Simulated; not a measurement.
**CH₄OSSi: one molecule under many settings**

How do the results and run time of CH₄OSSi respond when the settings are drawn wide?

The runs use an electronic-structure code, Gaussian basis; the settings change from run to run.

**1. The geometry**

The geometry comes from an earlier relaxation with PBE0-D4 in a triple-zeta def2 set; it is a stationary point, not always the lowest conformer.

SMILES `O[SiH]1CS1`, 8 atoms, charge 0, spin multiplicity 1.

Atoms are counted from 1 here; the program's logs count them from 0.

Bond lengths: O1–Si2 1.632 Å, O1–H5 0.960 Å, Si2–C3 1.830 Å, Si2–S4 2.076 Å, Si2–H6 1.471 Å, C3–S4 1.887 Å, C3–H7 1.086 Å, C3–H8 1.086 Å. Angles: Si2–O1–H5 117.2°, O1–Si2–C3 123.1°, O1–Si2–S4 121.8°, O1–Si2–H6 106.5°, C3–Si2–S4 57.4°, C3–Si2–H6 120.9°, S4–Si2–H6 120.8°, Si2–C3–S4 67.9°, Si2–C3–H7 121.5°, Si2–C3–H8 120.4°, S4–C3–H7 112.5°, S4–C3–H8 112.3°, H7–C3–H8 112.9°, Si2–S4–C3 54.7°.

**2. B97M-V/def2-mTZVPP**

Set apart from the defaults: multiplicity 3, restricted open-shell orbitals, relativity set to none, high accuracy.

Contents of in.yaml:

```yaml
crystal:
  periodic: [false, false, false]
  atoms:
    - {symbol: O, position_ang: [-1.426146, 1.262550, -0.241095]}
    - {symbol: Si, position_ang: [0.088699, 0.725667, 0.043361]}
    - {symbol: C, position_ang: [0.486724, -1.036968, 0.330359]}
    - {symbol: S, position_ang: [1.117985, -0.429342, -1.341226]}
    - {symbol: H, position_ang: [-1.957024, 0.766554, -0.867944]}
    - {symbol: H, position_ang: [0.772827, 1.787914, 0.796287]}
    - {symbol: H, position_ang: [1.291666, -1.335982, 0.995613]}
    - {symbol: H, position_ang: [-0.282532, -1.797493, 0.228846]}
basis:
  gaussian: {orbitals: def2-mTZVPP}
magnetization: {spin_polarized: false, initial_magnetization: 2}
hamiltonian: {xc: {name: B97M-V}, pseudopotentials: {relativity: none}}
accuracy: high
output: {forces: true}
```

Launch:

```bash
dft run in.yaml --threads 2 --pin off --events-out ev --progress --plain --max-ram 4352MiB
```

The log of the run, shortened:

```text
Functional definition: B97M-V
  name "B97M-V"
  cite "Mardirossian & Head-Gordon, J. Chem. Phys. 142, 074111 (2015) doi:10.1063/1.4907719"
  cite "Becke, J. Chem. Phys. 107, 8554 (1997) doi:10.1063/1.475007"
  cite "Vydrov & Van Voorhis, J. Chem. Phys. 133, 244103 (2010) doi:10.1063/1.3521275"
  # Of w^i u^j: cxij and so on, Table III.
[...]
  gx(w, u) = cx00 + cx01*u + cx02*u^2 + (cx10 + cx11*u)*w
  gss(w, u) = css00 + css02*u^2 + css10*w + (css32*w^3 + css42*w^4)*u^2
  gos(w, u) = cos00 + cos01*u + cos03*u^3 + cos10*w + cos32*w^3*u^2
[...]
      + integral(e_c_pw_mod_opposite_spin*gos(b97_w_opposite, b97_u_opposite)) + vv10(b, c)
2358 factors; integrals over basis functions are off by at most 4.1e-9 eV
[...]
mean field -21854.42454189 eV, -803.1352884535 hartree, gradient 2.9e-8 eV, S^2 2.000000; 12 other end points of the search recorded, 0 dependent functions left out
[...]
reference -21854.42454767 eV, -803.1352886658 hartree; 25, 23 occupied and 92, 94 virtual orbitals, 2358 factors
Total energy: -21854.42454767 eV, -803.1352886658 hartree
Atom 0 at    -1.426146     1.262550    -0.241095 Å, force    -0.386034     0.234990    -0.169185 eV/Å
Atom 1 at     0.088699     0.725667     0.043361 Å, force    -0.774698     0.160880     1.690929 eV/Å
Atom 2 at     0.486724    -1.036968     0.330359 Å, force    -1.602658    -0.295594     3.168069 eV/Å
Atom 3 at     1.117985    -0.429342    -1.341226 Å, force     2.404998     0.039556    -5.185335 eV/Å
Atom 4 at    -1.957024     0.766554    -0.867944 Å, force    -0.079107    -0.000828     0.066968 eV/Å
Atom 5 at     0.772827     1.787914     0.796287 Å, force     0.289944     0.196977     0.121036 eV/Å
Atom 6 at     1.291666    -1.335982     0.995613 Å, force    -0.023984    -0.042580     0.385964 eV/Å
Atom 7 at    -0.282532    -1.797493     0.228846 Å, force     0.171539    -0.293402    -0.078447 eV/Å
Dipole moment:    -0.125992    -0.134367    -0.012831 e Å
```

It took 80 s on 2 threads of Arm Neoverse V2, shared host; peak memory 1 GiB.

Largest force 5.716 eV/Å, dipole 0.89 D.

**3. CAM-B3LYP/cc-pVTZ**

Options: multiplicity 3, coordinates scaled by 1.12, D3(BJ) with three-body dispersion.

Contents of in.yaml:

```yaml
crystal:
  periodic: [false, false, false]
  atoms:
    - {symbol: O, position_ang: [-1.597283, 1.414056, -0.270027]}
    - {symbol: Si, position_ang: [0.099343, 0.812747, 0.048564]}
    - {symbol: C, position_ang: [0.545131, -1.161404, 0.370003]}
    - {symbol: S, position_ang: [1.252143, -0.480863, -1.502173]}
    - {symbol: H, position_ang: [-2.191867, 0.858541, -0.972097]}
    - {symbol: H, position_ang: [0.865566, 2.002463, 0.891841]}
    - {symbol: H, position_ang: [1.446666, -1.496300, 1.115086]}
    - {symbol: H, position_ang: [-0.316435, -2.013192, 0.256308]}
basis:
  gaussian: {orbitals: cc-pVTZ}
magnetization: {spin_polarized: true, initial_magnetization: 2}
hamiltonian: {xc: {name: CAM-B3LYP}, dispersion: d3bjatm}
output: {forces: true}
```

Same command.

The log of the run, shortened:

```text
Functional definition: CAM-B3LYP
  name "CAM-B3LYP"
  cite "Yanai, Tew & Handy, Chem. Phys. Lett. 393, 51 (2004) doi:10.1016/j.cplett.2004.06.011"
  cite "Iikura, Tsuneda, Yanai & Hirao, J. Chem. Phys. 115, 3540 (2001) doi:10.1063/1.1383587"
  cite "Becke, Phys. Rev. A 38, 3098 (1988) doi:10.1103/PhysRevA.38.3098"
  cite "Lee, Yang & Parr, Phys. Rev. B 37, 785 (1988) doi:10.1103/PhysRevB.37.785"
  cite "Vosko, Wilk & Nusair, Can. J. Phys. 58, 1200 (1980) doi:10.1139/p80-159"
[...]
  # Exact exchange under (alpha + beta erf(omega r))/r, Becke's under what is left of 1/r.
[...]
1139 factors; their error is unknown
258 factors; integrals over basis functions are off by at most 1.4e-5 eV
[...]
mean field -21858.51572989 eV, -803.2856368393 hartree, gradient 3.3e-6 eV, S^2 2.009683; 6 other end points of the search recorded, 0 dependent functions left out
[...]
reference -21858.51585682 eV, -803.2856415038 hartree; 25, 23 occupied and 159, 161 virtual orbitals, 1139 factors
Total energy: -21858.66241712 eV, -803.2910274955 hartree
Atom 0 at    -1.597283     1.414056    -0.270027 Å, force     0.858622    -2.825393    -1.944143 eV/Å
Atom 1 at     0.099343     0.812747     0.048564 Å, force    -1.499995    -1.104207     0.554871 eV/Å
Atom 2 at     0.545131    -1.161404     0.370003 Å, force    -1.128322    -0.486229     2.499961 eV/Å
Atom 3 at     1.252143    -0.480863    -1.502173 Å, force     0.348318     1.004415    -1.408407 eV/Å
Atom 4 at    -2.191867     0.858541    -0.972097 Å, force     2.515832     1.906860     2.697274 eV/Å
Atom 5 at     0.865566     2.002463     0.891841 Å, force    -0.932777    -1.381144    -1.095898 eV/Å
Atom 6 at     1.446666    -1.496300     1.115086 Å, force    -2.306103     0.825739    -1.620122 eV/Å
Atom 7 at    -0.316435    -2.013192     0.256308 Å, force     2.144425     2.059959     0.316465 eV/Å
Dipole moment:    -0.067386    -0.097083    -0.043524 e Å
```

It took 26 s on 2 threads of Arm Neoverse V2, shared host; peak memory 0.79 GiB.

Largest force 4.152 eV/Å, dipole 0.60 D, ⟨S²⟩ 2.010.

**4. r2SCAN/pcseg-2**

Set apart from the defaults: density fitting with def2-universal-jkfit, D4 dispersion, the search for lower states set to full.

Contents of in.yaml:

```yaml
crystal:
  periodic: [false, false, false]
  atoms:
    - {symbol: O, position_ang: [-1.426146, 1.262550, -0.241095]}
    - {symbol: Si, position_ang: [0.088699, 0.725667, 0.043361]}
    - {symbol: C, position_ang: [0.486724, -1.036968, 0.330359]}
    - {symbol: S, position_ang: [1.117985, -0.429342, -1.341226]}
    - {symbol: H, position_ang: [-1.957024, 0.766554, -0.867944]}
    - {symbol: H, position_ang: [0.772827, 1.787914, 0.796287]}
    - {symbol: H, position_ang: [1.291666, -1.335982, 0.995613]}
    - {symbol: H, position_ang: [-0.282532, -1.797493, 0.228846]}
basis:
  gaussian: {orbitals: pcseg-2, fitting: {mean_field: def2-universal-jkfit}}
hamiltonian: {xc: {name: r2SCAN}, dispersion: d4}
scf: {lower_state_search: full}
output: {forces: true}
```

The command is unchanged.

The log of the run, shortened:

```text
Functional definition: r2SCAN
  name "r2SCAN"
  cite "Furness, Kaplan, Ning, Perdew & Sun, J. Phys. Chem. Lett. 11, 8208 (2020) doi:10.1021/acs.jpclett.0c02405"
  cite "Furness, Kaplan, Ning, Perdew & Sun, J. Phys. Chem. Lett. 11, 9248 (2020) doi:10.1021/acs.jpclett.0c03077"
  parent r2scan
[...]
480 factors; integrals over basis functions are off by at most 1.2e0 eV
[...]
mean field -21862.77166926 eV, -803.4420397265 hartree, gradient 4.5e-5 eV, S^2 0.000000; 0 other end points of the search recorded, 0 dependent functions left out
[...]
reference -21862.77168234 eV, -803.4420402072 hartree; 24, 24 occupied and 160, 160 virtual orbitals, 480 factors
Total energy: -21862.81287847 eV, -803.4435541371 hartree
Atom 0 at    -1.426146     1.262550    -0.241095 Å, force    -0.031518    -0.006058    -0.003634 eV/Å
Atom 1 at     0.088699     0.725667     0.043361 Å, force     0.058010     0.064555     0.018358 eV/Å
Atom 2 at     0.486724    -1.036968     0.330359 Å, force    -0.090432    -0.058152     0.217155 eV/Å
Atom 3 at     1.117985    -0.429342    -1.341226 Å, force     0.093801     0.039899    -0.203487 eV/Å
Atom 4 at    -1.957024     0.766554    -0.867944 Å, force    -0.017970     0.004958     0.002907 eV/Å
Atom 5 at     0.772827     1.787914     0.796287 Å, force    -0.021913    -0.032003    -0.008634 eV/Å
Atom 6 at     1.291666    -1.335982     0.995613 Å, force    -0.019744    -0.015397    -0.024978 eV/Å
Atom 7 at    -0.282532    -1.797493     0.228846 Å, force     0.029767     0.002197     0.002312 eV/Å
Dipole moment:    -0.258921    -0.106815     0.170421 e Å
```

Wall time 3.9 s (2 threads of Arm Neoverse V2, shared host).

Largest force 0.242 eV/Å, dipole 1.57 D.

**5. B2PLYP/cc-pVTZ-DK**

Set apart from the defaults: multiplicity 3, atoms shaken by 0.08 Å.

Contents of in.yaml:

```yaml
crystal:
  periodic: [false, false, false]
  atoms:
    - {symbol: O, position_ang: [-1.391022, 1.233648, -0.303475]}
    - {symbol: Si, position_ang: [0.192942, 0.693315, 0.055217]}
    - {symbol: C, position_ang: [0.633412, -1.184989, 0.137906]}
    - {symbol: S, position_ang: [1.091181, -0.485861, -1.409323]}
    - {symbol: H, position_ang: [-2.009871, 0.700293, -0.865753]}
    - {symbol: H, position_ang: [0.711991, 1.803644, 0.880116]}
    - {symbol: H, position_ang: [1.364925, -1.274943, 1.040098]}
    - {symbol: H, position_ang: [-0.322359, -1.922655, 0.183919]}
basis:
  gaussian: {orbitals: cc-pVTZ-DK}
magnetization: {spin_polarized: true, initial_magnetization: 2}
hamiltonian: {xc: {name: B2PLYP}}
output: {forces: true}
```

Launched as before.

The log of the run, shortened:

```text
Functional definition: B2PLYP
  name "B2PLYP"
  cite "Grimme, J. Chem. Phys. 124, 034108 (2006) doi:10.1063/1.2148954"
  cite "Becke, Phys. Rev. A 38, 3098 (1988) doi:10.1103/PhysRevA.38.3098"
  cite "Lee, Yang & Parr, Phys. Rev. B 37, 785 (1988) doi:10.1103/PhysRevB.37.785"
[...]
1066 factors; integrals over basis functions are off by at most 9.1e-4 eV
[...]
mean field -21892.13403218 eV, -804.5210866613 hartree, gradient 8.8e-6 eV, S^2 2.015755; 6 other end points of the search recorded, 0 dependent functions left out
12 core orbitals not correlated: weight in the atoms' cores, before any rotation towards them, 1.000 or more for the frozen orbitals, at most 0.000 for the correlated occupied ones
reference -21892.13419206 eV, -804.5210925367 hartree; 13, 11 occupied and 159, 161 virtual orbitals, 1066 factors
second order -23.67976703 eV of doubles, -0.00000000 eV of singles
[...]
Total energy: -21898.52772916 eV, -804.7560506914 hartree
Relativity: scalar
Atom 0 at    -1.391022     1.233648    -0.303475 Å, force    -0.020565    -1.181824    -0.001666 eV/Å
Atom 1 at     0.192942     0.693315     0.055217 Å, force    -2.004216     3.779686     0.469821 eV/Å
Atom 2 at     0.633412    -1.184989     0.137906 Å, force    -1.931458    -2.367591     2.371283 eV/Å
Atom 3 at     1.091181    -0.485861    -1.409323 Å, force     1.707527    -2.756786    -3.404379 eV/Å
Atom 4 at    -2.009871     0.700293    -0.865753 Å, force     1.154073     0.601423     0.797331 eV/Å
Atom 5 at     0.711991     1.803644     0.880116 Å, force    -0.281518     0.472252     1.429324 eV/Å
Atom 6 at     1.364925    -1.274943     1.040098 Å, force    -1.102322     0.272790    -1.508820 eV/Å
Atom 7 at    -0.322359    -1.922655     0.183919 Å, force     2.478479     1.180050    -0.152893 eV/Å
Dipole moment:    -0.180492    -0.273795     0.193696 e Å
```

Wall time 38 s (2 threads of Arm Neoverse V2, shared host); peak memory 0.91 GiB.

Largest force 4.702 eV/Å, dipole 1.83 D, ⟨S²⟩ 2.016.

**6. wB97X-V/aug-cc-pVDZ**

Set apart from the defaults: charge +1, multiplicity 2, high accuracy.

Contents of in.yaml:

```yaml
crystal:
  periodic: [false, false, false]
  atoms:
    - {symbol: O, position_ang: [-1.426146, 1.262550, -0.241095]}
    - {symbol: Si, position_ang: [0.088699, 0.725667, 0.043361]}
    - {symbol: C, position_ang: [0.486724, -1.036968, 0.330359]}
    - {symbol: S, position_ang: [1.117985, -0.429342, -1.341226]}
    - {symbol: H, position_ang: [-1.957024, 0.766554, -0.867944]}
    - {symbol: H, position_ang: [0.772827, 1.787914, 0.796287]}
    - {symbol: H, position_ang: [1.291666, -1.335982, 0.995613]}
    - {symbol: H, position_ang: [-0.282532, -1.797493, 0.228846]}
basis:
  gaussian: {orbitals: aug-cc-pVDZ}
total_charge: 1
magnetization: {spin_polarized: true, initial_magnetization: 1}
hamiltonian: {xc: {name: wB97X-V}}
accuracy: high
output: {forces: true}
```

Launched as before.

The log of the run, shortened:

```text
Functional definition: wB97X-V
  name "wB97X-V"
  cite "Mardirossian & Head-Gordon, Phys. Chem. Chem. Phys. 16, 9904 (2014) doi:10.1039/C3CP54374A"
  cite "Becke, J. Chem. Phys. 107, 8554 (1997) doi:10.1063/1.475007"
  cite "Vydrov & Van Voorhis, J. Chem. Phys. 133, 244103 (2010) doi:10.1063/1.3521275"
[...]
      + integral(e_c_pw_opposite_spin*poly(b97_u_opposite, cos0, cos1)) + vv10(b, c)
2709 factors; integrals over basis functions are off by at most 3.8e-9 eV
577 factors; integrals over basis functions are off by at most 2.2e-9 eV
[...]
mean field -21850.45352559 eV, -802.9893562962 hartree, gradient 6.6e-8 eV, S^2 0.753914; 2 other end points of the search recorded, 0 dependent functions left out
[...]
reference -21850.45352506 eV, -802.9893562767 hartree; 24, 23 occupied and 112, 113 virtual orbitals, 2709 factors
Total energy: -21850.45352506 eV, -802.9893562767 hartree
Atom 0 at    -1.426146     1.262550    -0.241095 Å, force    -0.044058    -0.128509    -0.514052 eV/Å
Atom 1 at     0.088699     0.725667     0.043361 Å, force    -1.108737     1.949932     2.875156 eV/Å
Atom 2 at     0.486724    -1.036968     0.330359 Å, force    -0.194283     0.600958    -0.384642 eV/Å
Atom 3 at     1.117985    -0.429342    -1.341226 Å, force     1.163836    -1.749253    -1.492102 eV/Å
Atom 4 at    -1.957024     0.766554    -0.867944 Å, force    -0.595156    -0.005346    -0.159330 eV/Å
Atom 5 at     0.772827     1.787914     0.796287 Å, force     0.416463    -0.070031    -0.168864 eV/Å
Atom 6 at     1.291666    -1.335982     0.995613 Å, force     0.464400    -0.079153     0.169159 eV/Å
Atom 7 at    -0.282532    -1.797493     0.228846 Å, force    -0.102466    -0.518598    -0.325325 eV/Å
Dipole moment:     0.204517    -0.436131    -0.061394 e Å
```

It took 2.1 min on 2 threads of Arm Neoverse V2, shared host; peak memory 1.3 GiB.

Largest force 3.647 eV/Å, ⟨S²⟩ 0.754.

(Continued in part 2 of 2.)
